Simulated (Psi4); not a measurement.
# BaF (SMILES [F][Ba]): UMP2/def2-QZVP (density fitting, core potential, density fitting for correlation, sweep point 5)

Aim: the energy change on altering one bond length of BaF at UMP2/def2-QZVP (density fitting, core potential, density fitting for correlation, sweep point 5), from 2 runs. 

Program for the calculation: Psi4 1.11.

**What is known from experiment.**

BaF is close to an ion pair, Ba⁺F⁻, with one unpaired electron in a largely non-bonding orbital on barium, so exciting that electron from X ²Σ⁺ to A ²Π changes the bond only a little. The gas-phase values below come from laser absorption by ablated molecules cooled to about 4 K in helium.

For ¹³⁸Ba¹⁹F the harmonic frequency ωₑ falls from 469.4052 ± 0.0034 cm⁻¹ in X to 437.9536 ± 0.0018 cm⁻¹ in A [1]. For ¹³⁶Ba¹⁹F the two are 469.8289 ± 0.0026 and 438.3443 ± 0.0021 cm⁻¹ [1], higher by about 0.4 cm⁻¹, as the lighter mass requires. These constants compare directly with computed harmonic frequencies; the fundamentals lie a few cm⁻¹ lower. The rotational constant Bₑ of the A state is 0.21227 ± 0.00009 cm⁻¹ for ¹³⁸Ba¹⁹F and 0.21274 ± 0.00012 cm⁻¹ for ¹³⁶Ba¹⁹F [1].

The A state of ¹³⁸Ba¹⁹F has a minimum-to-minimum energy Tₑ of 11962.0524 ± 0.0023 cm⁻¹ and a spin-orbit constant of 632.5369 ± 0.0025 cm⁻¹ [1]. Tₑ refers to the centre of the spin-orbit pair. The line from X (v=0, N=1) to A ²Π₁/₂ (v=0, J=1/2, +) is at 11630.0843 ± 0.002 cm⁻¹ [2]; a wavelength of 859.839 nm, quoted from earlier work, belongs to the same transition [5]. The line lies below Tₑ by about 320 cm⁻¹ through spin-orbit coupling and about 16 cm⁻¹ through the change in zero-point energy.

The fluorine nucleus splits the A ²Π₁/₂ (v=0, J=1/2, +) level by 17.7 ± 2.1 MHz [3] or 17.0 ± 1.9 MHz [1], both from saturated absorption. A fit to several such splittings gives A∥ = 60.4 ± 5.4 MHz and A⊥ = −1.4 ± 1.0 MHz [3]. In the formula used there A∥ is divided by 2J+1, so computed constants must follow the same convention. In the ground state (v=0, N=0), two absorption peaks 77 ± 5 MHz apart were found consistent with the F=0 to F=1 interval [2], but the usual value is about 66 MHz, and the peaks are broadened by collisions.

In solid neon at 5 K, fluorescence excitation puts the v=0 to v=0 band centres at 11633.03 ± 0.05 cm⁻¹ for A ²Π₁/₂ and 12257.97 ± 0.03 cm⁻¹ for A ²Π₃/₂ [4]. The first is about 3 cm⁻¹ above its gas-phase position and the second about 4 cm⁻¹ below [4], so neon narrows the spin-orbit interval. The A′ ²Δ₅/₂ bands, at 11074.4 ± 0.4 (v=0) and 11510.6 ± 0.8 cm⁻¹ (v=1), are lowered by 55 to 58 cm⁻¹ [4]. A broad band at 10856 ± 8 cm⁻¹ is assigned to A′ ²Δ₃/₂ (v=1), with a shift of about −300 cm⁻¹ [4]; so large a shift beside the others makes the assignment doubtful.

Sources

[1] "Absorption spectroscopy for laser cooling and high-fidelity detection of barium monofluoride molecules" (2023, arXiv:2307.08312)
[2] "Cold collision and high-resolution spectroscopy of buffer gas cooled BaF Molecule" (2016, arXiv:1612.07449)
[3] "Saturated absorption spectroscopy of buffer-gas-cooled Barium monofluoride molecules" (2022, arXiv:2202.02463)
[4] "BaF molecules in neon ice: trapping, spectroscopy and optical control of electron spins" (2022, arXiv:2207.07279)
[5] "Matrix isolated barium monofluoride: Assembling a sample of BaF molecules for a measurement of the electron electric dipole moment" (2024, arXiv:2410.04591)

The runs below aren't set against these values.

## Step 1: The molecule

BaF has 2 atoms, charge 0, and is taken as a doublet. As SMILES, `[F][Ba]`. The shape comes from GFN2-xTB, which is rough for such elements, and wasn't checked as a minimum.

Bond lengths: F1–Ba2 1.980 Å.

## Step 2: A single-point energy at UMP2/def2-QZVP (density fitting, core potential, density fitting for correlation, sweep point 5)

File calc.in:

```
memory 1.6 GB

molecule {
  0 2
  F      0.000000     0.000000     0.000000
  Ba     0.000000     0.000000     1.980320
  symmetry c1
}

set basis def2-QZVP
set reference uhf
set puream true
set scf_type df
set num_frozen_docc 1
set maxiter 100

E, wfn = energy("mp2", return_wfn=True)
```

Started as:

```bash
$ psi4 -n 1 calc.in calc.out
```

calc.out:

```text
[...]
    !!!  WARNING: ECP capability is in beta. Please check occupations closely.  !!!
[...]
  Running in c1 symmetry.
[...]
  Nuclear repulsion =   24.049622768188978
[...]
  Multiplicity = 2
[...]
  Nalpha       = 10
  Nbeta        = 9
[...]
    Number of basis functions: 117
[...]
   @DF-UHF iter   1:  -124.55008289788792   -3.17985e-01   4.51650e-03 ADIIS/DIIS
[...]
   @DF-UHF iter  12:  -124.66213052916923   -1.18661e-11   7.22784e-09 DIIS
[...]
   @S^2 Observed:                7.505697635E-01
[...]
    Orbital Energies [Eh]
    ---------------------
    Alpha Occupied:
       1A    -26.207316     2A     -1.613281     3A     -1.476411
       4A     -0.879741     5A     -0.869299     6A     -0.869299
       7A     -0.582359     8A     -0.582359     9A     -0.532492
      10A     -0.155973
    Alpha Virtual:
      11A      0.009057    12A      0.009057    13A      0.026912
      14A      0.052677    15A      0.062594    16A      0.062594
      17A      0.078303    18A      0.078303    19A      0.085385
      20A      0.107238    21A      0.107238    22A      0.148420
      23A      0.205683    24A      0.205683    25A      0.220709
[...]
  @DF-UHF Final Energy:  -124.66213052916923
   => Energetics <=
    Nuclear Repulsion Energy =             24.0496227681889785
    One-Electron Energy =                -230.0506184231768998
    Two-Electron Energy =                  81.3388651258186854
    Total Energy =                       -124.6621305291692323
  UHF NO Occupations:
  HONO-2 :    8  A 1.9999018
  HONO-1 :    9  A 1.9999018
[...]
 Multipole Moments:
 ------------------------------------------------------------------------------------
     Multipole            Electronic (a.u.)      Nuclear  (a.u.)        Total (a.u.)
 ------------------------------------------------------------------------------------
 L = 1.  Multiply by 2.5417464519 to convert [e a0] to [Debye]
 Dipole X            :         -0.0000007            0.0000000           -0.0000007
 Dipole Y            :         -0.0000036            0.0000000           -0.0000036
 Dipole Z            :         25.5029399          -25.0709816            0.4319583
 Magnitude           :                                                    0.4319583
[...]
```

Wall time 5.4 s (1 thread of Intel Xeon Platinum 8488C (Sapphire Rapids), shared host); peak memory 0.24 GiB.

## Step 3: The distorted shape, same level

File baf.inp:

```
memory 1600 MB

molecule {
  0 2
  F      0.000000     0.000000    -0.396080
  Ba     0.000000     0.000000     1.980320
  symmetry c1
}

set basis def2-QZVP
set reference uhf
set puream true
set scf_type df
set num_frozen_docc 1
set maxiter 100

E = energy('mp2')
print_variables()
```

Started as:

```bash
$ psi4 -i baf.inp -o baf.out -n 1
```

baf.out:

```text
[...]
    !!!  WARNING: ECP capability is in beta. Please check occupations closely.  !!!
[...]
  Running in c1 symmetry.
[...]
  Nuclear repulsion =   20.041217370939233
[...]
  Multiplicity = 2
[...]
  Nalpha       = 10
  Nbeta        = 9
[...]
    Number of basis functions: 117
[...]
   @DF-UHF iter   1:  -124.55054072541542   -4.70394e-01   4.48160e-03 ADIIS/DIIS
[...]
   @DF-UHF iter  13:  -124.66956841894419   -8.51230e-12   3.91507e-09 DIIS
[...]
   @S^2 Observed:                7.505171954E-01
[...]
    Orbital Energies [Eh]
    ---------------------
    Alpha Occupied:
       1A    -26.136467     2A     -1.615177     3A     -1.399212
       4A     -0.900413     5A     -0.900413     6A     -0.890736
       7A     -0.497378     8A     -0.495263     9A     -0.495263
      10A     -0.174291
    Alpha Virtual:
      11A      0.003655    12A      0.003655    13A      0.022444
      14A      0.049040    15A      0.049225    16A      0.049225
      17A      0.066569    18A      0.066569    19A      0.075376
      20A      0.099669    21A      0.099669    22A      0.160223
      23A      0.187554    24A      0.187554    25A      0.198776
[...]
  @DF-UHF Final Energy:  -124.66956841894419
   => Energetics <=
    Nuclear Repulsion Energy =             20.0412173709392327
    One-Electron Energy =                -222.5985270138079386
    Two-Electron Energy =                  77.8877412239245217
    Total Energy =                       -124.6695684189441948
  UHF NO Occupations:
  HONO-2 :    8  A 1.9999042
  HONO-1 :    9  A 1.9999042
[...]
 Multipole Moments:
 ------------------------------------------------------------------------------------
     Multipole            Electronic (a.u.)      Nuclear  (a.u.)        Total (a.u.)
 ------------------------------------------------------------------------------------
 L = 1.  Multiply by 2.5417464519 to convert [e a0] to [Debye]
 Dipole X            :         -0.0000003            0.0000000           -0.0000003
 Dipole Y            :          0.0000001            0.0000000            0.0000001
 Dipole Z            :         31.5761705          -30.0853805            1.4907900
 Magnitude           :                                                    1.4907900
[...]
```

Run time: 3.3 s. Hardware: 1 thread of Intel Xeon Platinum 8488C (Sapphire Rapids), shared host; peak memory 0.24 GiB.

## Step 4: What came out

At UMP2/def2-QZVP (density fitting, core potential, density fitting for correlation, sweep point 5), 1 core orbital frozen:

| quantity | value |
| --- | --- |
| first shape: total energy | -125.14168 Eh |
| first shape: HOMO energy (Hartree–Fock orbitals) (highest over α and β) | -4.24 eV |
| first shape: LUMO energy (Hartree–Fock orbitals) (lowest over α and β) | 0.19 eV |
| first shape: correlation energy (1 core orbital frozen) | -479.5 mEh |
| first shape: ⟨S²⟩ of the reference determinant | 0.751 |
| distorted shape: total energy | -125.14365 Eh |
| distorted shape: HOMO energy (Hartree–Fock orbitals) (highest over α and β) | -4.74 eV |
| distorted shape: LUMO energy (Hartree–Fock orbitals) (lowest over α and β) | -0.03 eV |
| distorted shape: correlation energy (1 core orbital frozen) | -474.1 mEh |
| distorted shape: ⟨S²⟩ of the reference determinant | 0.751 |
| energy change with the F1–Ba2 bond stretched from 1.980 to 2.376 Å | -0.054 eV |

What this shows: With the F1–Ba2 bond stretched from 1.980 to 2.376 Å the energy falls by 0.05 eV (5.2 kJ/mol). The first shape isn't relaxed at this level, so the change isn't measured from a minimum.
